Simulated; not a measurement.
# AlGaAs₂: a line through an energy map, part 2 of 2

How does the energy of AlGaAs2 (R3m, No. 160; 4 atoms in the cell) vary with equal normal strain along x and y, at engineering shear strain xy = −5.3 %?

DFT LDA, scalar-relativistic, plane waves, PAW. Earlier steps stand in the parts before.

**6. Point (−5.3 %, 0.00 %)**

Contents of input.yaml:

```yaml
crystal:
  lattice:
    - [2.0165213879, 1.0936712249, 6.4854579045]
    - [-2.0470782027, 1.1465971808, 6.4854579045]
    - [0.0305568149, -2.2402684058, 6.4854579045]
  atoms:
    - { symbol: Al, position: [0.9997302793, 0.9997302793, 0.9997302793] }
    - { symbol: Ga, position: [0.5001818167, 0.5001818167, 0.5001818167] }
    - { symbol: As, position: [0.125065626, 0.125065626, 0.125065626] }
    - { symbol: As, position: [0.625023278, 0.625023278, 0.625023278] }
basis:
  ecutwfc: 420
kpoints:
  mp_grid: { grid: [9, 9, 9] }
hamiltonian:
  xc: lda
scf:
  occupations: { method: gaussian, width: 0.05 }
output:
  forces: true
  stress: true
  eigenvalues: true
```

Run with:

```bash
dft run input.yaml --threads 1 --pin off --max-ram 2048MiB --backend cpu --events-out ev --progress --plain --runs-dir out
```

Log:

```text
Warning: RAYON_NUM_THREADS=1 ignored (pool sized by the plan → 1); use --threads N
basis.fft_grid_basis auto: the FFT boxes are laid along the combinations [[1, 0, -1], [0, 1, -1], [0, 0, 1]] of the cell's own vectors, 3.881, 3.973 and 6.862 Å long. The dense box has 27×27×48 points. Along the cell's own vectors, as sized, it would have 48×48×48, 3.16 times as many. basis.fft_grid_basis: typed keeps the cell's own vectors: state it where this run's energies or levels are differenced outside the engine with another run's, or held beside a run that keeps those vectors.
Engine: dft, x86_64-unknown-linux-gnu
Pseudopotentials: kind: paw
Pseudopotential: Al, paw, valence charge 3, recommended cutoff 420 eV (normal), Al.paw
Pseudopotential: Ga, paw, valence charge 13, recommended cutoff 420 eV (normal), Ga.paw
Pseudopotential: As, paw, valence charge 15, recommended cutoff 420 eV (normal), As.paw
Functional definition: SPW92
  exchange = slater_x
  correlation = pw_c
Crystal: 4 atoms, lattice volume = 88.545 Å³
Basis set: ecut = 420 eV, 1745 PW (Γ), FFT grids on a1−a3, a2−a3, a3
Bands: 28, of which v1, the nominal top of the filled ones, is band 23 counted from 1 (22 counted from 0)
Symmetry: 1 space group operations
Space group: P1 (ITA 1), of the structure as read, at distance tolerance 4.5e-5 Å
k-points: 365 of 729 (time reversal used)
Non-local potential: Al, projectors of the file, l = 0: 2, l = 1: 2, l = 2: 1
Non-local potential: Ga, projectors of the file, l = 0: 2, l = 1: 2, l = 2: 3, l = 3: 1
Non-local potential: As, projectors of the file, l = 0: 2, l = 1: 2, l = 2: 3, l = 3: 1
PAW form: soft (Blöchl's): semilocal exchange-correlation on the pseudo side does not see the compensation charge
PAW frozen core: Al, regenerated for the run's functional, and the local potential with it (the file was generated under x = pbe(κ = 0.804, μ = 0.2195149727645171), c = pbe(β = 0.06672455060314922))
PAW frozen core: Ga, regenerated for the run's functional, and the local potential with it (the file was generated under x = pbe(κ = 0.804, μ = 0.2195149727645171), c = pbe(β = 0.06672455060314922))
PAW frozen core: As, regenerated for the run's functional, and the local potential with it (the file was generated under x = pbe(κ = 0.804, μ = 0.2195149727645171), c = pbe(β = 0.06672455060314922))
PAW one-centre angular grid: Al, 110 points (default); XC on 64 Gauss nodes
PAW one-centre angular grid: Ga, 590 points (default); XC on 64 Gauss nodes
PAW one-centre angular grid: As, 590 points (default); XC on 64 Gauss nodes
Initial density: superposition of atomic densities (neutral atoms: chi_scale 0, normalization atom), corrected by the library's trained network
Initial wavefunctions: pseudopotential atomic-orbital guess
Functional: x = slater, c = lda
SCF iter   1: F=—  HF=-13768.729260 eV  |F-HF|=—  |Δ(HF+E_count)|=         —  Δρ=4.58e-3  dr2=1.46e-2  ethr=1.77e-3  ⟨swp⟩=6.2  Hψ=44839  notcnv=0
preconditioner: auto → Resta (q_TF=auto, 2.446 Å⁻¹)  ε∞=3.5  [insulator: Δε(μ)=0.670 eV  Ē_g=12.658 eV  σ=0.050 eV  W_gap=1.00  n_scr=26 (ndim 8)  ℏωp=20.1 eV  f_vac=0.033  D(μ)=0.00/eV (n_scr^D=0)  ε∞_Penn≈3.5]
SCF iter   2: F=—  HF=-13768.724223 eV  |F-HF|=—  |Δ(HF+E_count)|=   5.04e-3  Δρ=2.60e-3  dr2=3.68e-3  ethr=3.18e-5  ⟨swp⟩=1.0  Hψ=13168  notcnv=0  defer=9
SCF iter   3: F=—  HF=-13768.723709 eV  |F-HF|=—  |Δ(HF+E_count)|=   5.14e-4  Δρ=5.86e-4  dr2=3.06e-4  ethr=8.00e-6  ⟨swp⟩=2.0  Hψ=14263  notcnv=0
automatic band count: iteration 3 solves 27 bands in place of 28: the levels show a gap, and the empty bands left out lie too high to hold charge; the band table lists the bands solved (type scf.n_extra_bands for more)
SCF iter   4: F=—  HF=-13768.723599 eV  |F-HF|=—  |Δ(HF+E_count)|=   1.10e-4  Δρ=2.24e-4  dr2=4.66e-5  ethr=6.65e-7  ⟨swp⟩=2.0  Hψ=14600  notcnv=0
SCF iter   5: F=—  HF=-13768.723580 eV  |F-HF|=—  |Δ(HF+E_count)|=   1.96e-5  Δρ=7.50e-5  dr2=6.14e-6  ethr=1.01e-7  ⟨swp⟩=2.2  Hψ=13442  notcnv=0
SCF iter   6: F=—  HF=-13768.723581 eV  |F-HF|=—  |Δ(HF+E_count)|=   1.09e-6  Δρ=1.25e-5  dr2=1.88e-7  ethr=1.34e-8  ⟨swp⟩=2.0  Hψ=12132  notcnv=0
SCF iter   7: F=-13768.723581 eV  HF=-13768.723581 eV  |F-HF|=3.18e-8  |Δ(HF+E_count)|=   4.21e-8  Δρ=3.61e-6  dr2=1.57e-8  ethr=2.17e-10  ⟨swp⟩=4.5  Hψ=38730  notcnv=0
SCF 1 converged in 7 iterations: F = -13768.723581 eV  dr2 = 1.57e-8
SCF converged after 7 iterations
Free energy (F): -13768.723581 eV
Harris-Foulkes:  -13768.723581 eV  (|F-HF|=3.18e-8)
Internal energy: -13768.723581 eV  (E = F + TS)
E sigma→0 (E₀):  -13768.723581 eV
Fermi energy:    7.743852 eV
--- Per-component energies (eV) ---
  E_band       = -592.064627
  E_kinetic    = 348.818859
  E_local      = -6360.991446  (includes V_loc(G=0)·N_el)
  E_nonlocal   = -892.487485
  E_hartree    = 3263.061206
  E_xc         = -266.928841
  E_vxc        = -248.223717  (∫ρ·V_xc dr)
  E_paw        = -5864.284192  (= ΣΔE_a)
  E_vpaw       = 34.699554  (= ΣTr[D̂ρ^β])
  E_aug_tail   = -0.000111  (compensation charges beyond the density's cutoff)
  E_ewald      = -4001.846228
  E_core_change = 5.934657  (= ΣΔE_core)
  E_smearing   = -0.000000  (= −TS)
  E_closure    = 0.000000  (closes the sum)
  Σ components = -13768.723581   (vs F -13768.723581, Δ=0.00e0)
--- Forces (eV/Å), atoms counted from 1 ---
  atom   1  Al    -0.15636580     0.34218663     0.02488569
  atom   2  Ga    -0.12713033     0.29086041     0.02214382
  atom   3  As     0.12876291    -0.29460599    -0.02024524
  atom   4  As     0.15473519    -0.33844464    -0.02678043
  max |Σ_I F_I| component: 3.84e-6 eV/Å
--- Stress (GPa, compression-positive) ---
       -2.624512       1.645257      -0.526772
        1.645257       3.250675       1.140105
       -0.526771       1.140105       0.030350
  P = ⅓ Tr σ = 0.2188 GPa (2.188 kbar)
--- Band table (eV; the first three rows and the last of 365) ---
  k-point 0: bands = ["-27.7444", "-27.7421", "-27.7204", "-27.7194", "-27.7156", "-27.5814", "-27.5703", "-27.5654", "-27.5493", "-27.5484", "-7.5113", "-7.4546", "-7.4522", "-7.3852", "-7.3827", "-5.2412", "-3.5716", "1.0123", "6.1380", "6.3614", "7.1566", "7.2456", "7.3878", "8.0999", "9.1282", "10.9980", "11.2647"]
  k-point 1: bands = ["-27.7445", "-27.7419", "-27.7204", "-27.7193", "-27.7156", "-27.5813", "-27.5703", "-27.5655", "-27.5493", "-27.5482", "-7.5115", "-7.4594", "-7.4482", "-7.3873", "-7.3825", "-5.1077", "-3.4849", "1.1114", "5.3992", "5.9771", "6.0685", "6.8540", "7.0423", "9.1361", "9.8344", "10.9765", "11.5618"]
  k-point 2: bands = ["-27.7446", "-27.7414", "-27.7203", "-27.7191", "-27.7158", "-27.5810", "-27.5703", "-27.5656", "-27.5493", "-27.5476", "-7.5180", "-7.4650", "-7.4386", "-7.3922", "-7.3811", "-4.7230", "-3.2565", "1.3297", "4.0621", "4.4684", "5.5913", "6.1971", "6.4497", "9.5724", "10.1185", "10.9046", "12.4456"]
  k-point 364: bands = ["-27.7443", "-27.7410", "-27.7203", "-27.7187", "-27.7159", "-27.5806", "-27.5705", "-27.5658", "-27.5494", "-27.5467", "-7.5414", "-7.4567", "-7.4286", "-7.3982", "-7.3764", "-3.4890", "-3.2308", "1.0499", "2.0560", "4.1065", "4.5120", "5.2488", "5.6418", "9.3534", "9.7899", "10.9631", "12.5383"]
```

Run time: 37 s. Hardware: 1 thread of Intel Xeon 6975P-C (Granite Rapids), shared host; peak memory 0.91 GiB.

On the map this point reads 12.4 meV/atom.

**7. Grid point (−5.3 %, 1.33 %)**

input.yaml, as its differences from that of step 6:

```diff
@@ -2,5 +2,5 @@
   lattice:
-    - [2.0165213879, 1.0936712249, 6.4854579045]
-    - [-2.0470782027, 1.1465971808, 6.4854579045]
-    - [0.0305568149, -2.2402684058, 6.4854579045]
+    - [2.0429347167, 1.1089209674, 6.4854579045]
+    - [-2.0734915316, 1.1618469233, 6.4854579045]
+    - [0.0305568149, -2.2707678908, 6.4854579045]
   atoms:
```

Run with:

```bash
dft run input.yaml --threads 1 --pin off --max-ram 2048MiB --backend cpu --events-out ev --progress --plain --runs-dir out
```

Log, cut to the lines that bear on the results:

```text
[...]
SCF converged after 7 iterations
Free energy (F): -13768.710207 eV
[...]
E sigma→0 (E₀):  -13768.710207 eV
Fermi energy:    7.310675 eV
[...]
--- Forces (eV/Å), atoms counted from 1 ---
  atom   1  Al    -0.12691350     0.28637103    -0.09251447
  atom   2  Ga    -0.09860312     0.23659263    -0.08510863
  atom   3  As     0.10044323    -0.24063087     0.08145700
  atom   4  As     0.12507506    -0.28233525     0.09617022
[...]
--- Stress (GPa, compression-positive) ---
       -4.853645       1.479407      -0.432389
        1.479407       0.420129       0.953562
       -0.432389       0.953562      -0.516080
  P = ⅓ Tr σ = -1.6499 GPa (-16.499 kbar)
--- Band table (eV; the first three rows and the last of 365) ---
[...]
```

It took 45 s on 1 thread of Intel Xeon 6975P-C (Granite Rapids), shared host; peak memory 0.93 GiB.

On the map this point reads 15.8 meV/atom.

**8. Point (−5.3 %, 2.67 %)**

input.yaml, as its differences from that of step 7:

```diff
@@ -2,5 +2,5 @@
   lattice:
-    - [2.0429347167, 1.1089209674, 6.4854579045]
-    - [-2.0734915316, 1.1618469233, 6.4854579045]
-    - [0.0305568149, -2.2707678908, 6.4854579045]
+    - [2.069546642, 1.1242853697, 6.4854579045]
+    - [-2.1001034568, 1.1772113255, 6.4854579045]
+    - [0.0305568149, -2.3014966953, 6.4854579045]
   atoms:
```

Run with:

```bash
dft run input.yaml --threads 1 --pin off --max-ram 2048MiB --backend cpu --events-out ev --progress --plain --runs-dir out
```

Log, cut to the lines that bear on the results:

```text
[...]
SCF converged after 7 iterations
Free energy (F): -13768.660896 eV
[...]
E sigma→0 (E₀):  -13768.660896 eV
Fermi energy:    6.893100 eV
[...]
--- Forces (eV/Å), atoms counted from 1 ---
  atom   1  Al    -0.10014540     0.23554994    -0.19082749
  atom   2  Ga    -0.07283121     0.18749068    -0.17537291
  atom   3  As     0.07490804    -0.19185291     0.16637942
  atom   4  As     0.09807121    -0.23119087     0.19982815
[...]
--- Stress (GPa, compression-positive) ---
       -6.753618       1.327362      -0.350206
        1.327362      -2.031550       0.790130
       -0.350206       0.790130      -0.984276
  P = ⅓ Tr σ = -3.2565 GPa (-32.565 kbar)
--- Band table (eV; the first three rows and the last of 365) ---
[...]
```

Wall time 36 s (1 thread of Intel Xeon 6975P-C (Granite Rapids), shared host); peak memory 0.94 GiB.

That is 28.1 meV/atom from the zero.

**9. Point (−5.3 %, 4.00 %)**

input.yaml, as its differences from that of step 8:

```diff
@@ -2,5 +2,5 @@
   lattice:
-    - [2.069546642, 1.1242853697, 6.4854579045]
-    - [-2.1001034568, 1.1772113255, 6.4854579045]
-    - [0.0305568149, -2.3014966953, 6.4854579045]
+    - [2.0959599708, 1.1395351122, 6.4854579045]
+    - [-2.1265167857, 1.192461068, 6.4854579045]
+    - [0.0305568149, -2.3319961803, 6.4854579045]
   atoms:
```

Run with:

```bash
dft run input.yaml --threads 1 --pin off --max-ram 2048MiB --backend cpu --events-out ev --progress --plain --runs-dir out
```

Log, cut to the lines that bear on the results:

```text
[...]
SCF converged after 7 iterations
Free energy (F): -13768.580786 eV
[...]
E sigma→0 (E₀):  -13768.580786 eV
Entropy (-TS):   -0.000000 eV (-0.000 meV/atom)
Fermi energy:    6.498306 eV
[...]
--- Forces (eV/Å), atoms counted from 1 ---
  atom   1  Al    -0.07619055     0.19007958    -0.27090529
  atom   2  Ga    -0.04987720     0.14372466    -0.24980462
  atom   3  As     0.05221704    -0.14842624     0.23581149
  atom   4  As     0.07385196    -0.18538034     0.28490207
[...]
--- Stress (GPa, compression-positive) ---
       -8.334422       1.190036      -0.279891
        1.190036      -4.112227       0.649284
       -0.279891       0.649284      -1.378470
  P = ⅓ Tr σ = -4.6084 GPa (-46.084 kbar)
--- Band table (eV; the first three rows and the last of 365) ---
[...]
```

Wall time 40 s (1 thread of Intel Xeon 6975P-C (Granite Rapids), shared host); peak memory 0.96 GiB.

On the map this point reads 48.1 meV/atom.

**10. Results**

What follows sums up all 2 parts.

| equal normal strain along x and y (%) | step | energy (meV/atom) | slope (meV/atom per %) | pressure (GPa) | band gap on the k-mesh (eV) | largest force on an atom (eV/Å) |
| --- | --- | --- | --- | --- | --- | --- |
| −4.00 | 3 | 68.5 | −28.6 | 7.9 | 0.80 | 0.81 |
| −2.67 | 4 | 37.4 | −18.3 | 4.9 | 0.89 | 0.62 |
| −1.33 | 5 | 19.1 | −9.2 | 2.4 | 0.88 | 0.47 |
| 0.00 | 6 | 12.4 | −1.1 | 0.2 | 0.71 | 0.38 |
| 1.33 | 7 | 15.8 | 6.0 | −1.6 | 0.55 | 0.33 |
| 2.67 | 8 | 28.1 | 12.3 | −3.3 | 0.38 | 0.32 |
| 4.00 | 9 | 48.1 | 17.7 | −4.6 | 0.23 | 0.35 |

Energies count from the relaxed crystal. Slopes come from the forces (and the stress, where the cell changes), not from differences of energies.

**Reading.** The lowest point of the line is at 0.00 %, 12.4 meV/atom from the zero. Energies and slopes round the minimum, fitted together, put the minimum at 0.200 %, with a curvature of about 5.6 meV/atom per %². Divided by the reference volume, that is a stiffness of about 400 GPa for this pattern of strain, with the ions clamped. The well is lopsided: two grid steps out, the energy rises by 25.0 meV/atom towards smaller values and 15.7 meV/atom towards larger ones. The highest point computed, at −4.00 %, lies 56.1 meV/atom above the lowest. This is one cut through a surface in two coordinates; the map's lowest point lies off it. A rigid map gives upper bounds: relaxing the other coordinates can only lower a point.

The gaps are Kohn-Sham values of a semilocal functional, not quasiparticle or optical gaps. Such gaps usually fall short of the measured ones.
